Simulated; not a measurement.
# Li3Y: structure types compared, part 2 of 3

Which of 3 starting structures gives the lowest energy for Li3Y? Each is relaxed alike.

DFT PBE, scalar-relativistic, plane waves, PAW.

### Step 7. The relaxation (candidate B)

Input file input.yaml:

```yaml
crystal:
  lattice:
    - [4.5192020928, 0.0, 0.0]
    - [0.0, 4.5192020928, 0.0]
    - [0.0, 0.0, 4.5192020928]
  atoms:
    - { symbol: Li, position: [0.0, 0.5, 0.5] }
    - { symbol: Li, position: [0.5, 0.0, 0.5] }
    - { symbol: Li, position: [0.5, 0.5, 0.0] }
    - { symbol: "Y", position: [0.0, 0.0, 0.0] }
basis:
  ecutwfc: 420
kpoints:
  mp_grid: { grid: [10, 10, 10] }
hamiltonian:
  xc: pbe
scf:
  occupations: { method: gaussian, width: 0.1 }
output:
  forces: true
  stress: true
  eigenvalues: true
  write_density: true
  write_potential: true
  elf: true
  volumetric_format: npy
relax:
  adjacent_minimum: "off"
  f_tol: 0.01
  max_steps: 80
  cell: { stress_tol: 0.05 }
```

On the command line:

```console
$ dft run input.yaml --threads 1 --pin off --max-ram 2560MiB --backend cpu --events-out ev --progress --plain --runs-dir out
```

The log of the run:

```text
Warning: RAYON_NUM_THREADS=1 ignored (pool sized by the plan → 1); use --threads N
Engine: dft, x86_64-unknown-linux-gnu
Pseudopotentials: kind: paw
Pseudopotential: Li, paw, valence charge 3, recommended cutoff 420 eV (normal), Li.paw
Pseudopotential: Y, paw, valence charge 11, recommended cutoff 420 eV (normal), Y.paw
Functional definition: PBE
  parameter kappa = 0.804
  parameter beta = 0.06672455060314922
  exchange = pbe_x(kappa = kappa, mu = beta*pi^2/3)
  correlation = pbe_c(beta = beta)
Crystal: 4 atoms, lattice volume = 92.297 Å³
Basis set: ecut = 420 eV, 1839 PW (Γ), exchange–correlation on 64×64×64 points (8 copies of the dense FFT grid, shifted against one another)
Bands: 14, of which v1, the nominal top of the filled ones, is band 10 counted from 1 (9 counted from 0)
Symmetry: 48 space group operations
Space group: Pm-3m (ITA 221), of the structure as read, at distance tolerance 4.5e-5 Å
k-points: 56 of 1000
Non-local potential: Li, projectors of the file, l = 0: 3, l = 1: 2, l = 2: 1
Non-local potential: Y, projectors of the file, l = 0: 3, l = 1: 2, l = 2: 2, l = 3: 1
PAW form: soft (Blöchl's): semilocal exchange-correlation on the pseudo side does not see the compensation charge
PAW one-centre angular grid: Li, 110 points (default); XC on 64 Gauss nodes
PAW one-centre angular grid: Y, 590 points (default); XC on 64 Gauss nodes
Initial density: superposition of atomic densities (neutral atoms: chi_scale 0, normalization atom), corrected by the library's trained network
Initial wavefunctions: pseudopotential atomic-orbital guess
Functional: x = pbe(κ = 0.804, μ = 0.2195149727645171), c = pbe(β = 0.06672455060314922)
SCF iter   1: F=—  HF=-4461.772962 eV  |F-HF|=—  |Δ(HF+E_count)|=         —  Δρ=3.88e-3  dr2=1.54e-2  ethr=1.77e-3  ⟨swp⟩=4.4  Hψ=3663  notcnv=0
preconditioner: auto → Kerker (q_TF=auto, 2.114 Å⁻¹)  [metal: Δε(μ)=0.004 eV  Ē_g=2.397 eV  σ=0.100 eV  W_gap=0.02  n_scr=18 (ndim 8)  ℏωp=9.5 eV  f_vac=0.000  D(μ)=6.96/eV (n_scr^D=80)]
SCF iter   2: F=—  HF=-4461.771945 eV  |F-HF|=—  |Δ(HF+E_count)|=   1.02e-3  Δρ=2.53e-3  dr2=5.89e-3  ethr=7.69e-5  ⟨swp⟩=1.0  Hψ=1232  notcnv=0
SCF iter   3: F=—  HF=-4461.772335 eV  |F-HF|=—  |Δ(HF+E_count)|=   3.90e-4  Δρ=4.45e-4  dr2=2.54e-4  ethr=2.94e-5  ⟨swp⟩=2.0  Hψ=878  notcnv=0
SCF iter   4: F=—  HF=-4461.772351 eV  |F-HF|=—  |Δ(HF+E_count)|=   1.59e-5  Δρ=1.19e-4  dr2=2.19e-5  ethr=1.27e-6  ⟨swp⟩=1.8  Hψ=926  notcnv=0
SCF iter   5: F=—  HF=-4461.772308 eV  |F-HF|=—  |Δ(HF+E_count)|=   4.36e-5  Δρ=2.13e-5  dr2=3.16e-7  ethr=1.10e-7  ⟨swp⟩=2.0  Hψ=956  notcnv=0
SCF iter   6: F=-4461.772308 eV  HF=-4461.772308 eV  |F-HF|=8.45e-10  |Δ(HF+E_count)|=   8.84e-8  Δρ=3.30e-6  dr2=1.09e-8  ethr=5.00e-10  ⟨swp⟩=8.2  Hψ=4847  notcnv=0
SCF 1 converged in 6 iterations: F = -4461.772308 eV  dr2 = 1.09e-8
relax step   1: F+E_penalty+E_count = -4461.77230765 eV  Δ(F+E_penalty+E_count) = +0.000e0 eV  max|allowed force component| = 4.148e-30 eV/Å  Δτ_max = 0.0000 Å  P = +1.447 GPa  Ω = 92.297 Å³  (6 SCF iters, dr2 threshold 1.00e-7 eV, accepted)
Crystal: 4 atoms, lattice volume = 98.540 Å³
Basis set: ecut = 420 eV, 1935 PW (Γ), exchange–correlation on 64×64×64 points (8 copies of the dense FFT grid, shifted against one another)
Initial density: handed on by an earlier stage of this run
Initial wavefunctions: those handed on with the density
iter 1 solved again at ethr=4.60e-6 eV; its pass at ethr=3.10e-3 eV (dr2=9.19e-4 eV) is discarded
SCF iter   1: F=—  HF=-4461.798233 eV  |F-HF|=—  |Δ(HF+E_count)|=         —  Δρ=9.47e-4  dr2=9.45e-4  ethr=4.60e-6  ⟨swp⟩=1.0  Hψ=4830  notcnv=0
preconditioner: auto → Kerker (q_TF=auto, 2.092 Å⁻¹)  [metal: Δε(μ)=0.006 eV  Ē_g=2.287 eV  σ=0.100 eV  W_gap=0.03  n_scr=18 (ndim 8)  ℏωp=9.2 eV  f_vac=0.000  D(μ)=7.00/eV (n_scr^D=80)]
SCF iter   2: F=—  HF=-4461.798086 eV  |F-HF|=—  |Δ(HF+E_count)|=   1.47e-4  Δρ=6.44e-4  dr2=4.28e-4  ethr=4.60e-6  ⟨swp⟩=1.0  Hψ=784  notcnv=0
SCF iter   3: F=—  HF=-4461.798128 eV  |F-HF|=—  |Δ(HF+E_count)|=   4.21e-5  Δρ=9.58e-5  dr2=1.23e-5  ethr=2.14e-6  ⟨swp⟩=2.1  Hψ=908  notcnv=0
SCF iter   4: F=—  HF=-4461.798080 eV  |F-HF|=—  |Δ(HF+E_count)|=   4.87e-5  Δρ=2.09e-5  dr2=3.71e-7  ethr=2.00e-9  ⟨swp⟩=7.6  Hψ=5469  notcnv=0
SCF iter   5: F=-4461.798080 eV  HF=-4461.798080 eV  |F-HF|=6.82e-9  |Δ(HF+E_count)|=   1.64e-7  Δρ=4.00e-6  dr2=2.25e-8  ethr=1.85e-9  ⟨swp⟩=5.2  Hψ=4447  notcnv=0
SCF 2 converged in 5 iterations: F = -4461.798080 eV  dr2 = 2.25e-8
relax step   2: F+E_penalty+E_count = -4461.79807986 eV  Δ(F+E_penalty+E_count) = -2.577e-2 eV  max|allowed force component| = 1.004e-30 eV/Å  Δτ_max = 0.0000 Å  P = -0.052 GPa  Ω = 98.540 Å³  energy of the carried Pulay correction = -8.582e-5 eV  (5 SCF iters, dr2 threshold 4.00e-7 eV, accepted)
Crystal: 4 atoms, lattice volume = 98.311 Å³
iter 1 solved again at ethr=8.03e-9 eV; its pass at ethr=3.10e-3 eV (dr2=1.61e-6 eV) is discarded
SCF iter   1: F=—  HF=-4461.798170 eV  |F-HF|=—  |Δ(HF+E_count)|=         —  Δρ=3.34e-5  dr2=1.28e-6  ethr=8.03e-9  ⟨swp⟩=2.0  Hψ=4750  notcnv=0
preconditioner: auto → Kerker (q_TF=auto, 2.092 Å⁻¹)  [metal: Δε(μ)=0.007 eV  Ē_g=2.293 eV  σ=0.100 eV  W_gap=0.04  n_scr=18 (ndim 8)  ℏωp=9.2 eV  f_vac=0.000  D(μ)=6.99/eV (n_scr^D=80)]
SCF iter   2: F=—  HF=-4461.798123 eV  |F-HF|=—  |Δ(HF+E_count)|=   4.74e-5  Δρ=2.25e-5  dr2=5.43e-7  ethr=6.41e-9  ⟨swp⟩=2.1  Hψ=991  notcnv=0
SCF iter   3: F=—  HF=-4461.798123 eV  |F-HF|=—  |Δ(HF+E_count)|=   6.61e-8  Δρ=3.97e-6  dr2=2.09e-8  ethr=2.72e-9  ⟨swp⟩=2.3  Hψ=959  notcnv=0
SCF iter   4: F=-4461.798123 eV  HF=-4461.798123 eV  |F-HF|=1.18e-11  |Δ(HF+E_count)|=  1.70e-10  Δρ=7.86e-7  dr2=5.15e-10  ethr=3.34e-11  ⟨swp⟩=6.9  Hψ=3916  notcnv=0
SCF 3 converged in 4 iterations: F = -4461.798123 eV  dr2 = 5.15e-10
relax step   3: F+E_penalty+E_count = -4461.79812259 eV  Δ(F+E_penalty+E_count) = -4.273e-5 eV  max|allowed force component| = 2.851e-30 eV/Å  Δτ_max = 0.0000 Å  P = -0.004 GPa  Ω = 98.311 Å³  energy of the carried Pulay correction = -8.277e-5 eV  (4 SCF iters, dr2 threshold 6.67e-9 eV, accepted)
Initial wavefunctions: pseudopotential atomic-orbital guess (no wavefunctions were taken with the density)
iter 1 solved again at ethr=6.46e-8 eV; its pass at ethr=3.10e-3 eV (dr2=1.29e-5 eV) is discarded
SCF iter   1: F=—  HF=-4461.798174 eV  |F-HF|=—  |Δ(HF+E_count)|=         —  Δρ=1.01e-4  dr2=2.33e-7  ethr=6.46e-8  ⟨swp⟩=2.9  Hψ=6050  notcnv=0
SCF iter   2: F=—  HF=-4461.798174 eV  |F-HF|=—  |Δ(HF+E_count)|=   4.83e-8  Δρ=5.11e-5  dr2=5.99e-8  ethr=1.17e-9  ⟨swp⟩=2.0  Hψ=1361  notcnv=0
SCF iter   3: F=—  HF=-4461.798189 eV  |F-HF|=—  |Δ(HF+E_count)|=   1.51e-5  Δρ=1.40e-6  dr2=5.91e-10  ethr=2.99e-10  ⟨swp⟩=2.0  Hψ=1362  notcnv=0
SCF iter   4: F=—  HF=-4461.798189 eV  |F-HF|=—  |Δ(HF+E_count)|=   8.17e-9  Δρ=4.19e-7  dr2=1.98e-10  ethr=1.00e-12  ⟨swp⟩=6.2  Hψ=3505  notcnv=0
SCF iter   5: F=-4461.798189 eV  HF=-4461.798189 eV  |F-HF|=6.37e-12  |Δ(HF+E_count)|=  2.02e-10  Δρ=9.41e-8  dr2=2.24e-11  ethr=1.00e-12  ⟨swp⟩=3.3  Hψ=3159  notcnv=0
SCF 4 converged in 5 iterations: F = -4461.798189 eV  dr2 = 2.24e-11
relax step   4: F+E_penalty+E_count = -4461.79818871 eV  Δ(F+E_penalty+E_count) = -6.612e-5 eV  max|allowed force component| = 8.199e-31 eV/Å  Δτ_max = 0.0000 Å  P = -0.004 GPa  Ω = 98.311 Å³  stress off target by 4.46e-3 GPa  SCF on the basis re-selected at this cell (its energy is not comparable with the rows above)  (5 SCF iters)
basis re-selected at this cell: Δ(F+E_penalty+E_count) = -6.612e-5 eV, ΔP = -0.001 GPa vs the last step (what re-selecting the basis moved, of the pressure what is left beyond the Pulay correction that the steps carried, after the strain that the cell walked since its last selection, with what the two solves' SCF thresholds leave and, on support functions, any second-order correction that the steps lacked; it is no measure of the basis error at this ecutwfc). This SCF's stress stands 4.46e-3 GPa from its target on what of the cell is left free (relax.cell.stress_tol is 5.00e-2 GPa) and its largest allowed force component is 8.20e-31 eV/Å (relax.f_tol is 1.00e-2 eV/Å): within both
SCF converged after 5 iterations
Free energy (F): -4461.798189 eV
Harris-Foulkes:  -4461.798189 eV  (|F-HF|=6.37e-12)
Internal energy: -4461.763239 eV  (E = F + TS)
E sigma→0 (E₀):  -4461.780714 eV
Entropy (-TS):   -0.034950 eV (-8.737 meV/atom)
Fermi energy:    3.584151 eV
--- Per-component energies (eV) ---
  E_band       = -439.850159
  E_kinetic    = 366.126382
  E_local      = -1177.982981  (includes V_loc(G=0)·N_el)
  E_nonlocal   = -49.927198
  E_hartree    = 374.342049
  E_xc         = -201.961722
  E_vxc        = -235.789291  (∫ρ·V_xc dr)
  E_paw        = -2888.290865  (= ΣΔE_a)
  E_vpaw       = -90.961304  (= ΣTr[D̂ρ^β])
  E_aug_tail   = 0.000056  (compensation charges beyond the density's cutoff)
  E_ewald      = -884.068960
  E_smearing   = -0.034950  (= −TS)
  E_closure    = -0.000000  (closes the sum)
  Σ components = -4461.798189   (vs F -4461.798189, Δ=0.00e0)
--- Forces (eV/Å), atoms counted from 1 ---
  atom   1  Li     0.00000000     0.00000000    -0.00000000
  atom   2  Li    -0.00000000     0.00000000    -0.00000000
  atom   3  Li    -0.00000000     0.00000000    -0.00000000
  atom   4  Y     -0.00000000     0.00000000    -0.00000000
  max |Σ_I F_I| component: 1.98e-30 eV/Å
--- Stress (GPa, compression-positive) ---
       -0.004456       0.000000       0.000000
        0.000000      -0.004456       0.000000
        0.000000       0.000000      -0.004456
  P = ⅓ Tr σ = -0.0045 GPa (-0.045 kbar)
--- Band table (eV; the first three rows and the last of 56) ---
  k-point 0: bands = ["-42.5216", "-42.5128", "-42.5128", "-39.9396", "-19.8769", "-19.8769", "-19.8769", "-0.2627", "3.6594", "3.6594", "5.2180", "5.2180", "5.2180", "5.6227"]
  k-point 1: bands = ["-42.5214", "-42.5130", "-42.5128", "-39.9396", "-19.8787", "-19.8767", "-19.8767", "-0.1966", "3.5604", "3.6544", "4.9667", "4.9667", "5.1374", "5.6329"]
  k-point 2: bands = ["-42.5208", "-42.5135", "-42.5128", "-39.9395", "-19.8836", "-19.8763", "-19.8763", "-0.0035", "3.2098", "3.6413", "4.6339", "4.6339", "5.1449", "5.6598"]
  k-point 55: bands = ["-42.5156", "-42.5156", "-42.5156", "-39.9382", "-19.8936", "-19.8936", "-19.8936", "3.4728", "3.4728", "3.4728", "3.8121", "3.8294", "3.8294", "3.8294"]
--- Relaxed structure (3 steps of the walk, 3 accepted, 1 SCFs on fresh bases) ---
  F+E_penalty+E_count = -4461.79818871 eV   max|allowed force component| = 8.199e-31 eV/Å   (the final SCF, on the basis selected at the relaxed cell)
  cell:  # Å, volume = 98.3110 Å³
    - [4.61530829349233, 5.296307347064899e-34, -5.135813185032629e-34]
    - [5.296307347064899e-34, 4.61530829349233, 0.0]
    - [-2.5679065925163143e-34, 0.0, 4.61530829349233]
  atoms:
    - { symbol: Li, position: [-3.773344135902476e-36, 0.5, 0.5] }
    - { symbol: Li, position: [0.5, 6.936294367534493e-37, 0.5] }
    - { symbol: Li, position: [0.5, 0.5, -4.71668016990917e-36] }
    - { symbol: Y, position: [-6.436881173078373e-36, 1.026571566389878e-36, 8.323553241003826e-37] }
```

It took 9.6 s on 1 thread of Intel Xeon 6975P-C (Granite Rapids), shared host; peak memory 0.44 GiB.

The steps of the relaxation:

| step | energy from step 1 (eV/cell) | largest force component (eV/Å) | pressure (GPa) | volume (Å³) |
| --- | --- | --- | --- | --- |
| 1 | 0.0000 | 0.0000 | 1.45 | 92.30 |
| 2 | -0.0258 | 0.0000 | -0.05 | 98.54 |
| 3 | -0.0258 | 0.0000 | 0.00 | 98.31 |
| 4 | -0.0259 | 0.0000 | 0.00 | 98.31 |

Step 1 is the start. Step 4 repeats the geometry before it on a plane-wave basis chosen anew for that cell, so its energy need not be comparable with the rows above.

|  | before | after | change |
| --- | --- | --- | --- |
| a (Å) | 4.519 | 4.615 | +2.1 % |
| b (Å) | 4.519 | 4.615 | +2.1 % |
| c (Å) | 4.519 | 4.615 | +2.1 % |
| volume (Å³/atom) | 23.07 | 24.58 | +6.5 % |
| shortest distance (Å) | 3.196 | 3.264 | +2.1 % |
| space group (0.01 Å) | Pm-3m | Pm-3m | same |

Forces and stress were held to the start's 48 operations: a distortion of lower symmetry was not tested.

Density in a lattice plane of the grid's cell (edges 4.62 and 4.62 Å, at 0.000 of the third edge), which holds Li and Y.

Values in e/Å³, 12 rows by 12 columns:
```
3.69 3.00 1.04 0.21 0.10 0.08 0.08 0.08 0.10 0.21 1.04 3.00
1.56 1.04 0.33 0.11 0.08 0.08 0.07 0.08 0.08 0.11 0.33 1.04
0.28 0.21 0.11 0.08 0.07 0.07 0.07 0.07 0.07 0.08 0.11 0.21
0.10 0.10 0.08 0.07 0.06 0.07 0.08 0.07 0.06 0.07 0.08 0.10
0.09 0.08 0.08 0.07 0.07 0.63 2.73 0.63 0.07 0.07 0.08 0.08
0.08 0.08 0.07 0.07 0.08 2.73 9.48 2.73 0.08 0.07 0.07 0.08
0.09 0.08 0.08 0.07 0.07 0.63 2.73 0.63 0.07 0.07 0.08 0.08
0.10 0.10 0.08 0.07 0.06 0.07 0.08 0.07 0.06 0.07 0.08 0.10
0.28 0.21 0.11 0.08 0.07 0.07 0.07 0.07 0.07 0.08 0.11 0.21
1.56 1.04 0.33 0.11 0.08 0.08 0.07 0.08 0.08 0.11 0.33 1.04
3.69 3.00 1.04 0.21 0.10 0.08 0.08 0.08 0.10 0.21 1.04 3.00
3.13 3.69 1.56 0.28 0.10 0.09 0.08 0.09 0.10 0.28 1.56 3.69
```
Columns run along the first of these edges and rows up along the second, over one cell in 12 and 12 even steps from the bottom left corner. Atoms in the plane (fractional): Li at (0.50, 0.50), Y at (1.00, 0.00).

ELF in the same plane.

Values, 12 rows by 12 columns:
```
0.77 0.85 0.76 0.18 0.25 0.68 0.78 0.68 0.25 0.18 0.76 0.85
0.85 0.76 0.31 0.09 0.32 0.67 0.74 0.67 0.32 0.09 0.31 0.76
0.29 0.18 0.09 0.16 0.38 0.44 0.38 0.44 0.38 0.16 0.09 0.18
0.24 0.25 0.32 0.38 0.18 0.03 0.00 0.03 0.18 0.38 0.32 0.25
0.68 0.68 0.67 0.44 0.03 0.35 0.92 0.35 0.03 0.44 0.67 0.68
0.78 0.78 0.74 0.38 0.00 0.92 1.00 0.92 0.00 0.38 0.74 0.78
0.68 0.68 0.67 0.44 0.03 0.35 0.92 0.35 0.03 0.44 0.67 0.68
0.24 0.25 0.32 0.38 0.18 0.03 0.00 0.03 0.18 0.38 0.32 0.25
0.29 0.18 0.09 0.16 0.38 0.44 0.38 0.44 0.38 0.16 0.09 0.18
0.85 0.76 0.31 0.09 0.32 0.67 0.74 0.67 0.32 0.09 0.31 0.76
0.77 0.85 0.76 0.18 0.25 0.68 0.78 0.68 0.25 0.18 0.76 0.85
0.33 0.77 0.85 0.29 0.24 0.68 0.78 0.68 0.24 0.29 0.85 0.77
```
Columns run along the first of these edges and rows up along the second, over one cell in 12 and 12 even steps from the bottom left corner. Atoms in the plane (fractional): Li at (0.50, 0.50), Y at (1.00, 0.00).

Both are smooth fields of the valence electrons: close to the nuclei they are not physical.

The highest ELF values outside the cores: 0.80 between the atoms, 2.1 Å from Li.

### Step 8. Second relaxation (candidate B)

Changes to input.yaml since step 7:

```diff
@@ -2,5 +2,5 @@
   lattice:
-    - [4.5192020928, 0.0, 0.0]
-    - [0.0, 4.5192020928, 0.0]
-    - [0.0, 0.0, 4.5192020928]
+    - [4.6153082935, 0.0, 0.0]
+    - [0.0, 4.6153082935, 0.0]
+    - [0.0, 0.0, 4.6153082935]
   atoms:
@@ -22,6 +22,2 @@
   eigenvalues: true
-  write_density: true
-  write_potential: true
-  elf: true
-  volumetric_format: npy
 relax:
```

On the command line:

```console
$ dft run input.yaml --threads 1 --pin off --max-ram 2560MiB --backend cpu --events-out ev --progress --plain --runs-dir out
```

The log of the run (excerpt; [...] marks lines left out):

```text
Warning: RAYON_NUM_THREADS=1 ignored (pool sized by the plan → 1); use --threads N
[...]
[... 4 set-up lines as earlier in the session ...]
[...]
Crystal: 4 atoms, lattice volume = 98.311 Å³
[...]
--- Relaxed structure (1 steps of the walk, 1 accepted, 1 SCFs on fresh bases) ---
  F+E_penalty+E_count = -4461.79818871 eV   max|allowed force component| = 5.436e-30 eV/Å   (the final SCF, on the basis selected at the relaxed cell)
  cell:  # Å, volume = 98.3110 Å³
    - [4.6153082935, 0.0, 0.0]
    - [0.0, 4.6153082935, 0.0]
    - [0.0, 0.0, 4.6153082935]
  atoms:
    - { symbol: Li, position: [0.0, 0.5, 0.5] }
    - { symbol: Li, position: [0.5, 0.0, 0.5] }
    - { symbol: Li, position: [0.5, 0.5, 0.0] }
    - { symbol: Y, position: [0.0, 0.0, 0.0] }
```

Wall time 5.8 s (1 thread of Intel Xeon 6975P-C (Granite Rapids), shared host); peak memory 0.45 GiB.

Step by step:

| step | E - E(step 1) (eV/cell) | largest force component (eV/Å) | pressure (GPa) | volume (Å³) |
| --- | --- | --- | --- | --- |
| 1 | 0.0000 | 0.0000 | 0.00 | 98.31 |
| 2 | 0.0000 | 0.0000 | 0.00 | 98.31 |

Step 1 is the start. Step 2 repeats the geometry before it on a plane-wave basis chosen anew for that cell, so its energy need not be comparable with the rows above.

|  | before | after | change |
| --- | --- | --- | --- |
| a (Å) | 4.615 | 4.615 | 0.0 % |
| b (Å) | 4.615 | 4.615 | 0.0 % |
| c (Å) | 4.615 | 4.615 | 0.0 % |
| volume (Å³/atom) | 24.58 | 24.58 | 0.0 % |
| shortest distance (Å) | 3.264 | 3.264 | 0.0 % |
| space group (0.01 Å) | Pm-3m | Pm-3m | same |

The run keeps the 48 symmetry operations of the start, so it could not have lowered the symmetry.

### Step 9. Candidate C: A15 type (Pm-3n, No. 223)

It takes space group Pm-3n (No. 223, cubic). The conventional cell has a = 5.750 Å, b = 5.750 Å, c = 5.750 Å, α = 90.00°, β = 90.00°, γ = 90.00°. Li (site symmetry -4m2) is surrounded by 2 Li at 2.87 Å and 4 Y at 3.21 Å. Y (site symmetry m-3) is surrounded by 12 Li at 3.21 Å.

```xyz
8
Lattice="5.7498 0.0000 0.0000 0.0000 5.7498 0.0000 0.0000 0.0000 5.7498" Properties=species:S:1:pos:R:3 pbc="T T T"
Li    0.0000    2.8749    1.4374
Li    0.0000    2.8749    4.3123
Li    1.4374    0.0000    2.8749
Li    4.3123    0.0000    2.8749
Li    2.8749    4.3123    0.0000
Li    2.8749    1.4374    0.0000
Y     0.0000    0.0000    0.0000
Y     2.8749    2.8749    2.8749
```

### Step 10. A first look at the start (candidate C)

Input file input.yaml:

```yaml
crystal:
  lattice:
    - [5.7497621417, 0.0, 0.0]
    - [0.0, 5.7497621417, 0.0]
    - [0.0, 0.0, 5.7497621417]
  atoms:
    - { symbol: Li, position: [0.0, 0.5, 0.25] }
    - { symbol: Li, position: [0.0, 0.5, 0.75] }
    - { symbol: Li, position: [0.25, 0.0, 0.5] }
    - { symbol: Li, position: [0.75, 0.0, 0.5] }
    - { symbol: Li, position: [0.5, 0.75, 0.0] }
    - { symbol: Li, position: [0.5, 0.25, 0.0] }
    - { symbol: "Y", position: [0.0, 0.0, 0.0] }
    - { symbol: "Y", position: [0.5, 0.5, 0.5] }
basis:
  ecutwfc: 420
kpoints:
  mp_grid: { grid: [4, 4, 4] }
hamiltonian:
  xc: pbe
scf:
  occupations: { method: gaussian, width: 0.1 }
  lower_state_search: "off"
output:
  forces: true
  stress: true
  eigenvalues: true
```

On the command line:

```console
$ dft run input.yaml --threads 1 --pin off --max-ram 2560MiB --backend cpu --events-out ev --progress --plain --runs-dir out
```

The log of the run (excerpt; [...] marks lines left out):

```text
Warning: RAYON_NUM_THREADS=1 ignored (pool sized by the plan → 1); use --threads N
[...]
[... 4 set-up lines as earlier in the session ...]
[...]
Crystal: 8 atoms, lattice volume = 190.086 Å³
[...]
  atom   5  Li    -0.00000000    -0.00000000     0.00000000
  atom   6  Li     0.00000000    -0.00000000     0.00000000
  atom   7  Y      0.00000000     0.00000000     0.00000000
  atom   8  Y      0.00000000    -0.00000000     0.00000000
[...]
--- Stress (GPa, compression-positive) ---
       -1.354730       0.000000       0.000000
        0.000000      -1.354730       0.000000
        0.000000       0.000000      -1.354730
  P = ⅓ Tr σ = -1.3547 GPa (-13.547 kbar)
--- Band table (eV; the first three rows and the last of 10) ---
[...]
```

Wall time 2.4 s (1 thread of Intel Xeon 6975P-C (Granite Rapids), shared host); peak memory 0.44 GiB.

From the probe: pressure -1.4 GPa, largest force 0.00 eV/Å, gap on this mesh none (metal). The gap decides the next run's mesh: 8×8×8 points.

(Continued in part 3 of 3.)
